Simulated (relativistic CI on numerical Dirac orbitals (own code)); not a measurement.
# Au VI (Au⁵⁺): levels and lines, part 2 of 2

What are the lowest levels and the strongest lines of Au⁵⁺? One CI run answers it; runs with one setting changed show what the result hangs on.

Calculated with an in-house relativistic CI code, version 4; Dirac-Coulomb-Breit CI, KLI orbitals optimised for each configuration.

## (5) Without configuration mixing

Input settings:

```ini
atom Au  Z=79  charge=5  electrons=74
nucleus A=197  rms_radius_fm=5.4371
hamiltonian dirac-coulomb  breit=on  qed=on  c_scale=1
orbitals kli  potential=per-configuration
slater_scale 0.85
correlation p86
mixing off
configurations
  [Xe] 4f14 5d6
  [Xe] 4f14 5d5 6s
  [Xe] 4f14 5d5 5f
  [Xe] 4f14 5d5 6p
  [Xe] 4f14 5d5 5g
  [Kr] 4d10 4f14 5s2 5p5 5d7
  [Xe] 4f14 5d5 6d
  [Xe] 4f14 5d5 7s
  [Xe] 4f14 5d4 6s 6p
  [Xe] 4f14 5d5 7p
  [Xe] 4f14 5d5 7d
  [Kr] 4d10 4f14 5s 5p6 5d7
  [Xe] 4f14 5d4 6s2
  [Xe] 4f14 5d3 5f 6s2
  [Xe] 4f14 5d3 6s2 6p
  [Xe] 4f14 5d3 5g 6s2
  [Xe] 4f14 5d3 6s2 6d
end
```

Main fields:

```text
{
  "status": "converged",
  "levels [i, E_cm, J2, conf, term, w_term, w_jj]": [
    [0, 0, 8, "5s2 5p6 5d6", "5D", 0.7552, 0.6412],
    [1, 6867.0026, 4, "5s2 5p6 5d6", "5D", 0.5137, 0.6673],
    [2, 9181.5246, 6, "5s2 5p6 5d6", "5D", 0.8924, 0.7844],
    [3, 12573.447, 0, "5s2 5p6 5d6", "5D", 0.6946, 0.3846],
    [4, 12786.614, 2, "5s2 5p6 5d6", "5D", 0.7817, 0.7871],
    [5, 17969.233, 8, "5s2 5p6 5d6", "3H", 0.2655, 0.6335],
    [6, 23211.918, 10, "5s2 5p6 5d6", "3H", 0.5011, 0.9797],
    [7, 23288.932, 12, "5s2 5p6 5d6", "3H", 0.8083, 0.9473],
    [8, 26136.617, 4, "5s2 5p6 5d6", "5D", 0.4462, 0.6048],
    [9, 27932.402, 6, "5s2 5p6 5d6", "3F", 0.4681, 0.8207],
    [10, 29022.493, 4, "5s2 5p6 5d6", "3F", 0.6347, 0.735],
    [11, 34082.032, 8, "5s2 5p6 5d6", "3H", 0.5361, 0.7904],
    "... 188 more rows left out ..."
  ],
  "n_levels_all": 3410,
  "total_energy [Ha]": -18998.362938,
  "configurations [conf, odd, states, E_av_cm, breit_Ha, qed_Ha, corr_Ha]": [
    ["5s2 5p6 5d6", 0, 210, 38938.5, 21.65, 14.83, -5.257],
    ["5s2 5p6 5d5 6s", 0, 504, 166870, 21.65, 14.83, -5.237],
    ["5s2 5p6 5d5 5f", 1, 3528, 394147, 21.65, 14.83, -5.229],
    ["5s2 5p6 5d5 6p", 1, 1512, 266116, 21.65, 14.83, -5.229],
    ["5s2 5p6 5d5 5g", 0, 4536, 511238, 21.65, 14.83, -5.203],
    ["5s2 5p5 5d7", 1, 720, 549968, 21.65, 14.83, -5.252],
    ["5s2 5p6 5d5 6d", 0, 2520, 385762, 21.65, 14.83, -5.224],
    ["5s2 5p6 5d5 7s", 0, 504, 403305, 21.65, 14.83, -5.224],
    ["5s2 5p6 5d4 6s 6p", 1, 2520, 405033, 21.66, 14.83, -5.217],
    ["5s2 5p6 5d5 7p", 1, 1512, 442642, 21.65, 14.83, -5.221],
    ["5s2 5p6 5d5 7d", 0, 2520, 495779, 21.65, 14.83, -5.217],
    ["5s 5p6 5d7", 0, 240, 973888, 21.65, 14.82, -5.252],
    ["5s2 5p6 5d4 6s2", 0, 210, 312566, 21.66, 14.84, -5.222],
    ["5s2 5p6 5d3 5f 6s2", 1, 1680, 704360, 21.65, 14.84, -5.206],
    "... 3 more rows left out ..."
  ]
}
```

Wall time 2.7 s (1 thread of Arm Neoverse V2, shared host).

How the levels moved (cm⁻¹, from the main run's lowest level): (levels that can't be paired are left out)

```csv
level,main run,shift
5d6 5D2 + 3P,6503.5,+363.5
5d6 5D3,9094.4,+87.1
5d6 5D0,12281.2,+292.3
5d6 5D1,12556.3,+230.3
5d6 [5d3/2^3 5d5/2^3] J=4,17907.1,+62.1
5d6 3H6,23660,-370.9
5d6 5D2 + 3P (ii),25605,+532.0
5d6 [5d3/2^3 5d5/2^3] J=3 (ii),27462,+470.7
5d6 3F2,28334,+688.9
5d6 1S0,33799,+1007.7
5d6 [5d3/2^2 5d5/2^4] J=4,34098,-16.4
```

## (6) The first 3 configurations alone

Input settings:

```ini
atom Au  Z=79  charge=5  electrons=74
nucleus A=197  rms_radius_fm=5.4371
hamiltonian dirac-coulomb  breit=on  qed=on  c_scale=1
orbitals kli  potential=per-configuration
slater_scale 0.85
correlation p86
mixing on
configurations
  [Xe] 4f14 5d6
  [Xe] 4f14 5d5 6s
  [Xe] 4f14 5d5 5f
end
```

Main fields:

```text
{
  "status": "converged",
  "levels [i, E_cm, J2, conf, term, w_term, w_jj]": [
    [0, 0, 8, "5d6", "5D", 0.7526, 0.6418],
    [1, 6736.9248, 4, "5d6", "5D", 0.5075, 0.6705],
    [2, 9135.2435, 6, "5d6", "5D", 0.8891, 0.785],
    [3, 12427.612, 0, "5d6", "5D", 0.6842, 0.3723],
    [4, 12694.299, 2, "5d6", "5D", 0.7765, 0.789],
    [5, 17861.246, 8, "5d6", "3H", 0.2571, 0.6328],
    [6, 23207.539, 10, "5d6", "3G", 0.5118, 0.9817],
    [7, 23494.624, 12, "5d6", "3H", 0.8082, 0.9471],
    [8, 25990.708, 4, "5d6", "5D", 0.4493, 0.5987],
    [9, 27614.818, 6, "5d6", "3F", 0.4581, 0.8264],
    [10, 28767.555, 4, "5d6", "3F", 0.6364, 0.7329],
    [11, 33913.65, 0, "5d6", "1S", 0.5924, 0.5528],
    [12, 34134.445, 8, "5d6", "3H", 0.5355, 0.7857],
    [13, 35780.546, 2, "5d6", "3D", 0.7151, 0.6823],
    [14, 36746.961, 8, "5d6", "3G", 0.5247, 0.483],
    [15, 36983.267, 4, "5d6", "3D", 0.6198, 0.5021],
    "... 184 more rows left out ..."
  ],
  "n_levels_all": 524,
  "total_energy [Ha]": -18998.364016,
  "configurations [conf, odd, states, E_av_cm, breit_Ha, qed_Ha, corr_Ha]": [
    ["5d6", 0, 210, 39175.1, 21.65, 14.83, -5.257],
    ["5d5 6s", 0, 504, 167107, 21.65, 14.83, -5.237],
    ["5d5 5f", 1, 3528, 394383, 21.65, 14.83, -5.229]
  ]
}
```

Run time: 0.43 s. Hardware: 1 thread of Arm Neoverse V2, shared host.

Shifts of the excitation energies against the main run, counted from its lowest level (cm⁻¹):

```csv
level,main run,shift
5d6 5D2 + 3P,6503.5,+233.4
5d6 5D3,9094.4,+40.8
5d6 5D0,12281.2,+146.5
5d6 5D1,12556.3,+138.0
5d6 [5d3/2^3 5d5/2^3] J=4,17907.1,-45.9
5d6 [5d3/2^3 5d5/2^3] J=5,23291,-83.8
5d6 3H6,23660,-165.2
5d6 5D2 + 3P (ii),25605,+386.1
5d6 [5d3/2^3 5d5/2^3] J=3 (ii),27462,+153.1
5d6 3F2,28334,+434.0
5d6 1S0,33799,+114.2
5d6 [5d3/2^2 5d5/2^4] J=4,34098,+36.0
```

## (7) The runs side by side

What follows sums up all 2 parts.

| run | time | mean size of shift, levels followed (cm⁻¹) | lowest level | ionisation energy (eV) |
| --- | --- | --- | --- | --- |
| main run | 2.8 s | 0 | 5d6 5D4 | 76.482 |
| Slater integrals scaled by 0.75 | 2.7 s | 1165 | 5d6 5D4 | 76.713 |
| Slater integrals scaled by 1 | 2.8 s | 1760 | 5d6 5D4 | 76.106 |
| without configuration mixing | 2.7 s | 375 | 5d6 5D4 | - |
| the first 3 configurations alone | 0.43 s | 165 | 5d6 5D4 | - |

The tabulated theoretical ionisation energy (NIST) is 74 eV.

## (8) Summary of results

| quantity | value |
| --- | --- |
| lowest level | 5d6 5D4 |
| first excitation | 5d6 5D2 + 3P, 6503.5 cm⁻¹ |
| lowest level of the other parity | 5d5 6p 7P°2, 193016 cm⁻¹ |
| levels in the model | 3410 |
| fastest E1 line (by rate) to the lowest level among the lowest 200 of 3410 levels | 44.27 nm, from 5d5 6p [5d3/2^3 5d5/2^2 6p1/2] J=5° (ii) |
| ionisation energy | 76.482 eV |
| ionisation energy, tabulated theoretical (NIST) | 74 eV |

What this shows: 5d6 5D4 comes out lowest; its LS label holds 75 % and its jj label 64 %; over the low levels the means are 60 and 70 %, so jj coupling describes them better. The ionisation energy from the two ground configurations alone is 3.4 % above the tabulated theoretical value. Of the changes tried, the run «Slater integrals scaled by 1» moves the low levels most, by 1760 cm⁻¹ on average. Lifetimes count radiative decay inside the model alone.
